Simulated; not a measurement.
# K2CO3: one candidate structure, part 3 of 3

Aim: relax K2CO3 from this start, structure listed in a database for this formula (C2/c, No. 15), and see where it ends.

DFT PBE, scalar-relativistic, plane waves, PAW. The steps go on from the part before.

## (4) The same system, input altered

File input.yaml:

```yaml
crystal:
  lattice:
    - [2.8430233783, -5.048777982, 0.0375588229]
    - [2.8430233783, 5.048777982, 0.0375588229]
    - [-1.2141392635, 0.0, 6.8952504474]
  atoms:
    - { symbol: K, position: [0.3352075388, 0.6647924612, 0.75] }
    - { symbol: K, position: [0.6647924612, 0.3352075388, 0.25] }
    - { symbol: K, position: [0.0, 0.0, 0.5] }
    - { symbol: K, position: [0.0, 0.0, 0.0] }
    - { symbol: C, position: [0.3314853323, 0.6685146677, 0.25] }
    - { symbol: C, position: [0.6685146677, 0.3314853323, 0.75] }
    - { symbol: O, position: [0.7811194035, 0.5725316027, 0.6962275124] }
    - { symbol: O, position: [0.797426796, 0.202573204, 0.75] }
    - { symbol: O, position: [0.202573204, 0.797426796, 0.25] }
    - { symbol: O, position: [0.2188805965, 0.4274683973, 0.3037724876] }
    - { symbol: O, position: [0.4274683973, 0.2188805965, 0.8037724876] }
    - { symbol: O, position: [0.5725316027, 0.7811194035, 0.1962275124] }
basis:
  ecutwfc: 420
kpoints:
  mp_grid: { grid: [6, 6, 4] }
hamiltonian:
  xc: pbe
scf:
  occupations: { method: gaussian, width: 0.02 }
output:
  forces: true
  eigenvalues: true
  stress: true
total_charge: 1
```

The run is started by

```bash
dft run input.yaml --threads 1 --pin off --max-ram 2560MiB --backend cpu --events-out ev --progress --plain --runs-dir out
```

What it wrote, shortened:

```text
Warning: RAYON_NUM_THREADS=1 ignored (pool sized by the plan → 1); use --threads N
[...]
Pseudopotentials: kind: paw
Pseudopotential: K, paw, valence charge 9, recommended cutoff 420 eV (normal), K.paw
Pseudopotential: C, paw, valence charge 4, recommended cutoff 420 eV (normal), C.paw
Pseudopotential: O, paw, valence charge 6, recommended cutoff 420 eV (normal), O.paw
Functional definition: PBE
[...]
Crystal: 12 atoms, lattice volume = 198.406 Å³
[...]
  atom   5  C      0.00000000    -0.00174030     0.00000000
  atom   6  C      0.00000000     0.00174030     0.00000000
  atom   7  O     -0.63863781    -0.38542474     0.19501487
  atom   8  O      0.00000000     0.77774858     0.00000000
[...]
--- Stress (GPa, compression-positive) ---
        2.632949       0.000000       0.708899
        0.000000       2.330870       0.000000
        0.708899       0.000000       4.198191
  P = ⅓ Tr σ = 3.0540 GPa (30.540 kbar)
--- Band table (eV; the first three rows and the last of 47) ---
[...]
```

It took 33 s on 1 thread of Arm Neoverse V1, shared host; peak memory 0.6 GiB.

## (5) Can this result be trusted?

The program finished normally. That alone doesn't make the input a sound one.

Look at the input: total_charge is 1. With this charge the calculation describes a differently charged system.

To undo it: delete total_charge (the default then holds).

| run | ending | energy change | pressure (GPa) | gap (eV) | force (eV/Å) | cycles | time |
| --- | --- | --- | --- | --- | --- | --- | --- |
| step 3 | converged | - | 0.0 | 3.74 | 0.00 | - | 7.7 min |
| altered | converged | not comparable | 3.1 | 0.00 | 0.78 | 10 | 33 s |

A change of charge puts the total energy on another scale; the pressure goes from 0.0 to 3.1 GPa, the Fermi level moves into a band, so no gap parts filled from empty levels (it was 3.74 eV) and the largest force goes from 0.00 to 0.78 eV/Å. A charged periodic cell is neutralised by a uniform background, so its energy and pressure also depend on the cell's size.

## (6) Second relaxation

File input.yaml:

```yaml
crystal:
  lattice:
    - [2.8430233783, -5.048777982, 0.0375588229]
    - [2.8430233783, 5.048777982, 0.0375588229]
    - [-1.2141392635, 0.0, 6.8952504474]
  atoms:
    - { symbol: K, position: [0.3352075388, 0.6647924612, 0.75] }
    - { symbol: K, position: [0.6647924612, 0.3352075388, 0.25] }
    - { symbol: K, position: [0.0, 0.0, 0.5] }
    - { symbol: K, position: [0.0, 0.0, 0.0] }
    - { symbol: C, position: [0.3314853323, 0.6685146677, 0.25] }
    - { symbol: C, position: [0.6685146677, 0.3314853323, 0.75] }
    - { symbol: O, position: [0.7811194035, 0.5725316027, 0.6962275124] }
    - { symbol: O, position: [0.797426796, 0.202573204, 0.75] }
    - { symbol: O, position: [0.202573204, 0.797426796, 0.25] }
    - { symbol: O, position: [0.2188805965, 0.4274683973, 0.3037724876] }
    - { symbol: O, position: [0.4274683973, 0.2188805965, 0.8037724876] }
    - { symbol: O, position: [0.5725316027, 0.7811194035, 0.1962275124] }
basis:
  ecutwfc: 420
kpoints:
  mp_grid: { grid: [6, 6, 4] }
hamiltonian:
  xc: pbe
scf:
  occupations: { method: gaussian, width: 0.02 }
output:
  forces: true
  stress: true
  eigenvalues: true
  write_density: true
  write_potential: true
  elf: true
  volumetric_format: npy
relax:
  adjacent_minimum: "off"
  f_tol: 0.01
  max_steps: 80
  cell: { stress_tol: 0.05 }
```

The run is started by

```bash
dft run input.yaml --threads 1 --pin off --max-ram 2560MiB --backend cpu --events-out ev --progress --plain --runs-dir out
```

What it wrote, shortened:

```text
Warning: RAYON_NUM_THREADS=1 ignored (pool sized by the plan → 1); use --threads N
[...]
[... 5 set-up lines as earlier in the session ...]
[...]
Crystal: 12 atoms, lattice volume = 198.406 Å³
[...]
    - { symbol: C, position: [0.6685146677, 0.3314853323, 0.75] }
    - { symbol: O, position: [0.7811194035, 0.5725316027, 0.6962275124] }
    - { symbol: O, position: [0.797426796, 0.202573204, 0.75] }
    - { symbol: O, position: [0.20257320399999995, 0.797426796, 0.24999999999999994] }
    - { symbol: O, position: [0.21888059650000005, 0.42746839729999997, 0.3037724876] }
    - { symbol: O, position: [0.42746839729999997, 0.21888059650000002, 0.8037724875999999] }
    - { symbol: O, position: [0.5725316027, 0.7811194035, 0.19622751239999997] }
```

Run time: 73 s. Hardware: 1 thread of Arm Neoverse V1, shared host; peak memory 0.63 GiB.

The steps of the relaxation:

```
step  energy from step 1 (eV/cell)  largest force component (eV/Å)  pressure (GPa)  volume (Å³)
   1                        0.0000                          0.0015            0.00       198.41
   2                        0.0000                          0.0015            0.00       198.41
```

Step 1 is the start. Step 2 repeats the geometry before it on a plane-wave basis chosen anew for that cell, so its energy need not be comparable with the rows above.

Lengths and angles in the start's conventional setting:

|  | before | after | change |
| --- | --- | --- | --- |
| a (Å) | 5.687 | 5.687 | 0.0 % |
| b (Å) | 10.098 | 10.098 | 0.0 % |
| c (Å) | 7.001 | 7.001 | 0.0 % |
| volume (Å³/atom) | 16.53 | 16.53 | 0.0 % |
| shortest distance (Å) | 1.302 | 1.302 | 0.0 % |
| space group (0.01 Å) | C2/c | C2/c | same |

Forces and stress were held to the start's 4 operations: a distortion of lower symmetry was not tested.

Axes a, b and c in the maps are those of this run's conventional cell (a, b, c = 5.687, 10.098, 7.001 Å).

Density in a lattice plane of the grid's cell (edges 10.10 and 7.00 Å, at 0.000 of the third edge), which holds K and C and O.

Ten even steps from ' ' (0.01 e/Å³) to '@' (5.94 e/Å³):
```
++--                                          --
        ....                  ..::..            
      ..**@@++::::::        ..++**++..          
      ..**@@++::::::        ..++**++..          
        ....                  ..::..            
++--                                          --
****..                                      ..**
++--                                          --
              ..::..                  ....      
            ..++**++..        ::::::++@@**..    
            ..++**++..        ::::::++@@**..    
              ..::..                  ....      
++--                                          --
****..                                      ..**
```
Columns run along the first of these edges and rows up along the second, over one cell in 24 and 14 even steps from the bottom left corner. Atoms in the plane (fractional): K at (0.66, 0.75), K at (0.34, 0.25), K at (0.00, 0.50), K at (0.00, 0.00), C at (0.67, 0.25), C at (0.33, 0.75), O at (0.20, 0.75), O at (0.80, 0.25).

ELF in the same plane.

Ten even steps from '0' (0.01) to '9' (0.87):
```
997024212332000232000189
850399656642006999600016
001885871520019989920000
001885871520019989920000
850399656642006999600016
997024212332000232000189
599200000000000000000299
998100023200023321242079
861000699960024665699305
000002998991002517858810
000002998991002517858810
861000699960024665699305
998100023200023321242079
599200000000000000000299
```
Columns run along the first of these edges and rows up along the second, over one cell in 24 and 14 even steps from the bottom left corner. Atoms in the plane (fractional): K at (0.66, 0.75), K at (0.34, 0.25), K at (0.00, 0.50), K at (0.00, 0.00), C at (0.67, 0.25), C at (0.33, 0.75), O at (0.20, 0.75), O at (0.80, 0.25).

Both are smooth fields of the valence electrons: close to the nuclei they are not physical.

Maxima of ELF outside the ion cores: 0.89 beside O, off the lines to its neighbours, 0.7 Å from O; 0.86 on the C–O line, 0.6 Å from C.

## (7) Results

This closing draws on all 3 parts. Changes of volume or cell count from the first structure of part 1.

Formation energies count from the elements, computed with the same settings in runs not shown here.

```
                          quantity                                                                       value
               cell (conventional)  a = 5.687 Å, b = 10.098 Å, c = 7.001 Å, α = 90.00°, β = 99.23°, γ = 90.00°
                       space group                                                               C2/c (No. 15)
                            volume                                                               16.53 Å³/atom
                   gap on the mesh                                                                     3.74 eV
formation energy from the elements                                                              -1.774 eV/atom
```

In words: The space group stayed C2/c, and from the first guess the volume went from 15.39 to 16.53 Å³/atom. With -1.77 eV/atom it lies under the elements, which doesn't yet make it stable against other compounds of them.

These are semilocal Kohn-Sham gaps, which aren't the measured quantity. Such gaps usually fall short of the measured ones.
